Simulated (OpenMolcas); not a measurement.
# Tc²⁺ among point charges: CASSCF levels and susceptibility

How does a field of 6 point charges split the states of Tc²⁺, and what χT follows?

Program: OpenMolcas 26.06. Level of theory: state-averaged CASSCF, spin-orbit coupling by RASSI with atomic mean-field integrals. These are calculated values, not measurements, unless marked.

1 further run of the same task is left out (it didn't finish).

### 1 The system

- Species: Tc²⁺ (technetium, Z = 43, 41 electrons)
- Basis: ANO-RCC-VDZP [6s5p3d1f], 43 functions
- Scalar Hamiltonian: DKH2, point nucleus
- Inactive shells: 1s 2s 2p 3s 3p 3d 4s 4p
- Active space: 5 electrons in 5 orbitals (4d)
- Some configurations of this space: 4d5
- Orbitals: optimised for each spin and parity, averaged over all roots

Outer shells as boxes (Hund's rule):

4d5
```
4d [↑ ][↑ ][↑ ][↑ ][↑ ]
```

The ion sits among 6 point charges of -1.7 e arranged as a trigonal antiprism (D3d), 2.19 Å from the ion, with a polar angle of 61.9° against the regular 54.74°. The active orbitals were held to one l.

The work runs as a chain of OpenMolcas steps in one folder; each step below is one input file. Labels, J, g values, rates, χT and fits are worked out afterwards by a script from the matrices that RASSI stores. The input lists half of the charges; inversion (Group=XYZ) makes the rest.

### 2 GATEWAY and SEWARD: basis and integrals

Contents of a.inp:

```
&GATEWAY
Coord
1

Tc 0.0 0.0 0.0
Basis=ANO-RCC-VDZP
Group=XYZ
NoMove
AngMom=0.0 0.0 0.0
AMFI
XField
3 Angstrom 0
0.000000 1.930979 1.033160 -1.700000
1.672277 -0.965490 1.033160 -1.700000
1.672277 0.965490 -1.033160 -1.700000
&SEWARD
```

The run is started by

```
$ OMP_NUM_THREADS=1 MOLCAS_MEM=1689 MOLCAS_PROJECT=a pymolcas a.inp > a.log
```

Log:

```text
Basis set label: TC.ANO-RCC...6S5P3D1F.

      Electronic valence basis set:
      ------------------
      Associated Effective Charge  43.000000 au
      Associated Actual Charge     43.000000 au
      Nuclear Model: Point charge

      Shell  nPrim  nBasis  Cartesian Spherical Contaminant
         s      21       6        X
         p      18       5        X
         d      13       3                 X
         f       6       1                 X
                  Relativistic Douglas-Kroll-Hess integrals:
                    - DKH order of Hamiltonian: 2
                    - DKH order of Properties : 0
                  Atomic mean-field integrals
```

### 3 CASSCF: sextets of even parity, 1 root

Contents of a.inp:

```
&RASSCF
FileOrb=start.orb
Symmetry=1
Spin=6
nActEl=5 0 0
Inactive=9 9
Ras2=5 0
CIRoot=1 1 1
SDav=1
CIMx=300
Iter=120 100
PrWF=0.3
OrbListing=Nothing
MaxOrb=0
SupSym
1
15 4 5 6 7 8 10 11 12 13 14 17 18 19 20 21
0
>>> COPY $Project.JobIph JOB001
```

The run is started by

```
$ OMP_NUM_THREADS=1 MOLCAS_MEM=1689 MOLCAS_PROJECT=a pymolcas a.inp > a.log
```

start.orb holds the contracted functions of the basis, ordered by shell, or the orbitals of the step before.

Log, shortened:

```text
[...]
      Number of active orbitals                  5
[...]
      Spin quantum number                      2.5
[...]
      Active orbitals                            5   0
[...]
      Number of CSFs                             1
      Number of root(s) required                 1
[...]
      Convergence after  8 iterations
[...]
      Natural orbitals and occupation numbers for root  1
      sym 1:   1.000000   1.000000   1.000000   1.000000   1.000000
::    RASSCF root number  1 Total energy:  -4286.70036888
```

### 4 Reference wave functions, quartets of even parity, 24 roots

Contents of a.inp:

```
&RASSCF
FileOrb=start.orb
Symmetry=1
Spin=4
nActEl=5 0 0
Inactive=9 9
Ras2=5 0
CIRoot=24 24 1
SDav=24
CIMx=300
Iter=120 100
PrWF=0.3
OrbListing=Nothing
MaxOrb=0
SupSym
1
15 4 5 6 7 8 10 11 12 13 14 17 18 19 20 21
0
>>> COPY $Project.JobIph JOB002
```

The run is started by

```
$ OMP_NUM_THREADS=1 MOLCAS_MEM=1689 MOLCAS_PROJECT=a pymolcas a.inp > a.log
```

Log, shortened:

```text
[...]
      Number of active orbitals                  5
[...]
      Spin quantum number                      1.5
[...]
      Active orbitals                            5   0
[...]
      Number of CSFs                            24
      Number of root(s) required                24
[...]
      Convergence after  7 iterations
[...]
      Natural orbitals and occupation numbers for root  1
      sym 1:   0.885334   1.006248   1.832772   1.114666   0.160980
      Natural orbitals and occupation numbers for root  2
      sym 1:   0.163827   0.878796   1.833398   1.123981   0.999999
      Natural orbitals and occupation numbers for root  3
      sym 1:   0.522574   1.477428   1.000000   1.477426   0.522572
::    RASSCF root number  1 Total energy:  -4286.62943899
::    RASSCF root number  2 Total energy:  -4286.62943899
::    RASSCF root number  3 Total energy:  -4286.62498035
[...]
::    RASSCF root number 21 Total energy:  -4286.50274795
::    RASSCF root number 22 Total energy:  -4286.49217231
::    RASSCF root number 23 Total energy:  -4286.47918626
::    RASSCF root number 24 Total energy:  -4286.47918624
```

### 5 Reference wave functions, doublets of even parity, 75 roots

Contents of a.inp:

```
&RASSCF
FileOrb=start.orb
Symmetry=1
Spin=2
nActEl=5 0 0
Inactive=9 9
Ras2=5 0
CIRoot=75 75 1
SDav=75
CIMx=300
Iter=120 100
PrWF=0.3
OrbListing=Nothing
MaxOrb=0
SupSym
1
15 4 5 6 7 8 10 11 12 13 14 17 18 19 20 21
0
>>> COPY $Project.JobIph JOB003
```

The run is started by

```
$ OMP_NUM_THREADS=1 MOLCAS_MEM=1689 MOLCAS_PROJECT=a pymolcas a.inp > a.log
```

Log, shortened:

```text
[...]
      Number of active orbitals                  5
[...]
      Spin quantum number                      0.5
[...]
      Active orbitals                            5   0
[...]
      Number of CSFs                            75
      Number of root(s) required                75
[...]
      Convergence after  7 iterations
[...]
      Natural orbitals and occupation numbers for root  1
      sym 1:   0.078733   1.911367   0.072540   1.036377   1.900983
      Natural orbitals and occupation numbers for root  2
      sym 1:   0.097382   0.054210   1.905982   1.906227   1.036199
      Natural orbitals and occupation numbers for root  3
      sym 1:   0.060667   1.937092   0.060667   1.937091   1.004483
::    RASSCF root number  1 Total energy:  -4286.60207298
::    RASSCF root number  2 Total energy:  -4286.60207298
::    RASSCF root number  3 Total energy:  -4286.60127326
[...]
::    RASSCF root number 27 Total energy:  -4286.52323801
::    RASSCF root number 28 Total energy:  -4286.52243493
::    RASSCF root number 29 Total energy:  -4286.51762553
::    RASSCF root number 30 Total energy:  -4286.51762550
```

### 6 State interaction with spin-orbit coupling

Contents of a.inp:

```
&RASSI
NrOfJobIphs=3 1 24 75
1
1 2 3 4 5 6 7 8 9 10 11 12 13 14 15 16 17 18 19 20 21 22 23 24
1 2 3 4 5 6 7 8 9 10 11 12 13 14 15 16 17 18 19 20 21 22 23 24 25 26 27
28 29 30 31 32 33 34 35 36 37 38 39 40 41 42 43 44 45 46 47 48 49 50 51
52 53 54 55 56 57 58 59 60 61 62 63 64 65 66 67 68 69 70 71 72 73 74 75
IphNames
JOB001
JOB002
JOB003
EJob
SpinOrbit
DIPRint=1.0
SOCoupling=1000.0
Subsets=2
Property=9
'ANGMOM' 1 'ANGMOM' 2 'ANGMOM' 3 'MLTPL  1' 1 'MLTPL  1' 2 'MLTPL  1' 3
'AMFI' 1 'AMFI' 2 'AMFI' 3
SOProperty=3
'ANGMOM' 1 'ANGMOM' 2 'ANGMOM' 3
```

The run is started by

```
$ OMP_NUM_THREADS=1 MOLCAS_MEM=1689 MOLCAS_PROJECT=a pymolcas a.inp > a.log
```

Log:

```text
SPIN-FREE ENERGIES:
  (Shifted by EMIN (a.u.) =      -4286.7003688780)

 SF State       Relative EMIN(au)   Rel lowest level(eV)    D:o, cm**(-1)      L_eff

     1             0.0000000000        0.0000000000              0.0000         0.0
     2             0.0709298868        1.9301005463          15567.3108         3.2
     3             0.0709298904        1.9301006437          15567.3115         3.2
     4             0.0753885287        2.0514263734          16545.8695         3.2
     5             0.0886712735        2.4128682714          19461.0951         3.4
     6             0.0886713010        2.4128690192          19461.1011         3.4
     7             0.0925361745        2.5180375867          20309.3428         3.7
    26             0.0982959008        2.6747677235          21573.4566         4.6
    27             0.0982959024        2.6747677679          21573.4570         4.6
    28             0.0990956177        2.6965291288          21748.9742         4.7
     8             0.1028879404        2.7997234852          22581.2928         3.7
     9             0.1028879546        2.7997238715          22581.2959         3.7
    10             0.1068569964        2.9077270017          23452.3999         4.0
    11             0.1180655844        3.2127282206          25912.4006         3.0
    12             0.1180655999        3.2127286422          25912.4040         3.0
    29             0.1230322808        3.3478789142          27002.4645         5.0
    30             0.1237502061        3.3674146576          27160.0309         5.4
    31             0.1237502116        3.3674148069          27160.0321         5.4
    13             0.1246613335        3.3922076955          27360.0002         2.5
    14             0.1267009635        3.4477088557          27807.6473         2.6
    15             0.1267009785        3.4477092625          27807.6505         2.6
    32             0.1289138831        3.5079254661          28293.3270         5.0
    33             0.1289138932        3.5079257406          28293.3292         5.0
    34             0.1296601458        3.5282323078          28457.1127         5.3
    35             0.1315277627        3.5790527538          28867.0072         4.8
    36             0.1371340452        3.7316074720          30097.4440         5.2
    37             0.1371340558        3.7316077600          30097.4463         5.2
    38             0.1485648492        4.0426554937          32606.2155         4.0
    39             0.1489540092        4.0532450770          32691.6263         5.8
    40             0.1500991022        4.0844046460          32942.9451         4.2
    41             0.1500991082        4.0844048093          32942.9464         4.2
    16             0.1525476583        4.1510332501          33480.3411         2.3
    17             0.1535377613        4.1779753251          33697.6436         2.1
    18             0.1535378117        4.1779766966          33697.6546         2.1
    42             0.1579894824        4.2991128291          34674.6834         5.2
    43             0.1599305998        4.3519333243          35100.7094         4.7
    44             0.1599305998        4.3519333243          35100.7094         4.7
    45             0.1652702767        4.4972333330          36272.6330         3.5
    46             0.1652702889        4.4972336653          36272.6357         3.5
    47             0.1665099552        4.5309667039          36544.7110         4.4
Eigenvalues of complex Hamiltonian:
   -----------------------------------
  (Shifted by EMIN (a.u.) =      -4286.7003688780)

 SO State       Relative EMIN(au)   Rel lowest level(eV)    D:o, cm**(-1)     J-value

     1            -0.0007142370        0.0000000000              0.0000         2.5
     2            -0.0007142370        0.0000000000              0.0000         2.5
     3            -0.0007005111        0.0003735009              3.0125         2.1
     4            -0.0007005111        0.0003735009              3.0125         2.1
     5            -0.0006746351        0.0010776218              8.6916         1.2
     6            -0.0006746351        0.0010776218              8.6916         1.2
     7             0.0682911922        1.8777333885          15144.9411         3.1
     8             0.0682911922        1.8777333885          15144.9411         3.1
     9             0.0693676786        1.9070260737          15381.2026         3.4
    10             0.0693676786        1.9070260737          15381.2026         3.4
    11             0.0702337838        1.9305939965          15571.2907         3.3
    12             0.0702337838        1.9305939965          15571.2907         3.3
    13             0.0706660765        1.9423572825          15666.1680         3.0
    14             0.0706660765        1.9423572825          15666.1680         3.0
    15             0.0747617637        2.0538066084          16565.0674         2.4
    16             0.0747617637        2.0538066084          16565.0674         2.4
    17             0.0748948171        2.0574271744          16594.2693         2.5
    18             0.0748948171        2.0574271744          16594.2693         2.5
    19             0.0856067605        2.3489140034          18945.2691         2.8
    20             0.0856067605        2.3489140034          18945.2691         2.8
    21             0.0873397555        2.3960712000          19325.6175         2.8
    22             0.0873397555        2.3960712000          19325.6175         2.8
    23             0.0885749928        2.4296837195          19596.7208         2.7
    24             0.0885749928        2.4296837195          19596.7208         2.7
    25             0.0894333146        2.4530398456          19785.1007         2.4
    26             0.0894333146        2.4530398456          19785.1007         2.4
    27             0.0914418601        2.5076951545          20225.9254         3.3
    28             0.0914418601        2.5076951545          20225.9254         3.3
    29             0.0915972881        2.5119245652          20260.0379         3.5
    30             0.0915972881        2.5119245652          20260.0379         3.5
    31             0.0961036727        2.6345495372          21249.0750         3.7
    32             0.0961036727        2.6345495372          21249.0750         3.7
    33             0.0997088623        2.7326517429          22040.3227         3.8
    34             0.0997088623        2.7326517429          22040.3227         3.8
    35             0.1017621250        2.7885238685          22490.9618         3.8
    36             0.1017621250        2.7885238685          22490.9618         3.8
    37             0.1018490903        2.7908903133          22510.0484         3.6
    38             0.1018490903        2.7908903133          22510.0484         3.6
    39             0.1019540368        2.7937460528          22533.0815         3.9
    40             0.1019540368        2.7937460528          22533.0815         3.9
    41             0.1024825802        2.8081284533          22649.0834         3.5
Weights of the five most important spin-orbit-free states for each spin-orbit state.

 SO State  Total energy (au)           Spin-free states, spin, and weights
 -------------------------------------------------------------------------------------------------------
    1        -0.000714       1 2.5  0.9927    4 1.5  0.0029   16 1.5  0.0014    2 1.5  0.0008    3 1.5  0.0008
    2        -0.000714       1 2.5  0.9927    4 1.5  0.0029   16 1.5  0.0014    2 1.5  0.0008    3 1.5  0.0008
    3        -0.000701       1 2.5  0.9929    4 1.5  0.0019    3 1.5  0.0012    2 1.5  0.0012   16 1.5  0.0009
    4        -0.000701       1 2.5  0.9929    4 1.5  0.0019    3 1.5  0.0012    2 1.5  0.0012   16 1.5  0.0009
    5        -0.000675       1 2.5  0.9932    3 1.5  0.0019    2 1.5  0.0019   17 1.5  0.0007   18 1.5  0.0007
    6        -0.000675       1 2.5  0.9932    3 1.5  0.0019    2 1.5  0.0019   17 1.5  0.0007   18 1.5  0.0007
    7         0.068291       2 1.5  0.4503    3 1.5  0.4503    4 1.5  0.0243   26 0.5  0.0186   27 0.5  0.0186
    8         0.068291       2 1.5  0.4503    3 1.5  0.4503    4 1.5  0.0243   26 0.5  0.0186   27 0.5  0.0186
    9         0.069368       2 1.5  0.4629    3 1.5  0.4629    4 1.5  0.0335   27 0.5  0.0082   26 0.5  0.0082
   10         0.069368       2 1.5  0.4629    3 1.5  0.4629    4 1.5  0.0335   27 0.5  0.0082   26 0.5  0.0082
   11         0.070234       3 1.5  0.4474    2 1.5  0.4474    4 1.5  0.0831   28 0.5  0.0085    1 2.5  0.0035
   12         0.070234       3 1.5  0.4474    2 1.5  0.4474    4 1.5  0.0831   28 0.5  0.0085    1 2.5  0.0035
```

Time for these steps: 21 s (1 thread of Arm Neoverse V2, shared host).

States without spin-orbit coupling:

```csv
state,degeneracy,E (cm-1),free-ion L (%)
6A1,1,0,S (100)
4E,2,15567,G (54)
4A2,1,16546,G (63)
4E,2,19461,G (60)
4A1,1,20309,G (72)
2E,2,21573,I (32)
2A1,1,21749,I (36)
4E,2,22581,G (82)
4A1,1,23452,G (99)
4E,2,25912,D (49)
2A2,1,27002,I (58)
2E,2,27160,I (57)
4A1,1,27360,D (75)
4E,2,27808,D (64)
2E,2,28293,I (56)
2A2,1,28457,I (61)
2A1,1,28867,I (49)
2E,2,30097,I (55)
2A2,1,32606,F (42)
2A1,1,32692,I (89)
2E,2,32943,I (33)
4A2,1,33480,P (63)
4E,2,33698,P (45)
2A1,1,34675,I (69)
```

With spin-orbit coupling:

| E (cm-1) | Degeneracy | Label | 2S+1 | g |
| --- | --- | --- | --- | --- |
| 0.0 | 2 | E1/2 | 6 | 2.00 6.00 6.00 |
| 3.0 | 2 | E3/2 | 6 | 0.00 0.00 6.00 |
| 8.7 | 2 | E1/2 | 6 | 0.00 0.00 9.99 |
| 15145 | 2 | E1/2 | 4 | 0.75 0.75 3.50 |
| 15381 | 2 | E3/2 | 4 | 0.00 0.00 1.16 |
| 15571 | 2 | E1/2 | 4 | 1.67 2.77 2.77 |
| 15666 | 2 | E1/2 | 4 | 2.95 2.95 4.04 |
| 16565 | 2 | E3/2 | 4 | 0.00 0.00 5.33 |
| 16594 | 2 | E1/2 | 4 | 1.83 3.26 3.26 |
| 18945 | 2 | E1/2 | 4 | 0.75 0.75 2.87 |
| 19326 | 2 | E1/2 | 4 | 0.32 0.32 1.20 |
| 19597 | 2 | E3/2 | 4 | 0.00 0.00 5.32 |
| 19785 | 2 | E1/2 | 4 | 0.06 0.06 9.15 |
| 20226 | 2 | E3/2 | 4 | 0.00 0.00 6.04 |
| 20260 | 2 | E1/2 | 4 | 1.75 3.60 3.60 |
| 21249 | 2 | E1/2 | 2 | 1.16 2.64 2.64 |
| 22040 | 2 | E3/2 | 2 | 0.00 0.00 1.10 |
| 22491 | 2 | E1/2 | 4 | 0.02 0.02 4.03 |
| 22510 | 2 | E1/2 | 4 | 0.39 0.39 0.92 |
| 22533 | 2 | E3/2 | 4 | 0.00 0.00 1.89 |
| 22649 | 2 | E1/2 | 4 | 0.32 0.32 5.03 |
| 22682 | 2 | E1/2 | 4 | 1.13 1.13 1.59 |
| 23412 | 2 | E1/2 | 4 | 2.08 4.23 4.23 |
| 23474 | 2 | E3/2 | 4 | 0.00 0.00 6.05 |

The table of states holds 24 of 67 computed; the rest, higher up, is left out. Principal g values are given for doublets only; a zero marks a field direction without first-order Zeeman splitting.

Powder χT (cm³ K/mol): 3.77 at 2 K, 4.19 at 5 K, 4.32 at 10 K, 4.36 at 20 K, 4.37 at 50 K, 4.37 at 100 K, 4.37 at 150 K, 4.37 at 200 K, 4.37 at 250 K, 4.37 at 300 K.

### 7 Results

```
                 quantity                              value
                   method                             CASSCF
   spin-free ground state    6A1, 1-fold in its orbital part
             lowest level  2-fold E1/2, g = 2.00, 6.00, 6.00
               next level                           3.0 cm⁻¹
              χT at 300 K                     4.37 cm³ K/mol
effective moment at 300 K                            5.91 μB
```

In words: The spin-free ground state (6A1) comes to 100 % from free-ion S terms and keeps the highest spin of the shell. χT at 300 K is 4.37, against 4.39 cm³ K/mol for the spin alone, as a half-filled shell (L = 0) has no orbital moment. An active space of the d shell alone favours high spin; real ions in strong fields can be low spin. The field of point charges can differ much from that of real complexes. With metal d orbitals alone active, the gaps between spin states are rough; where two lie within a few thousand cm-1, their order is open. This is an electrostatic model: the charges have no orbitals.
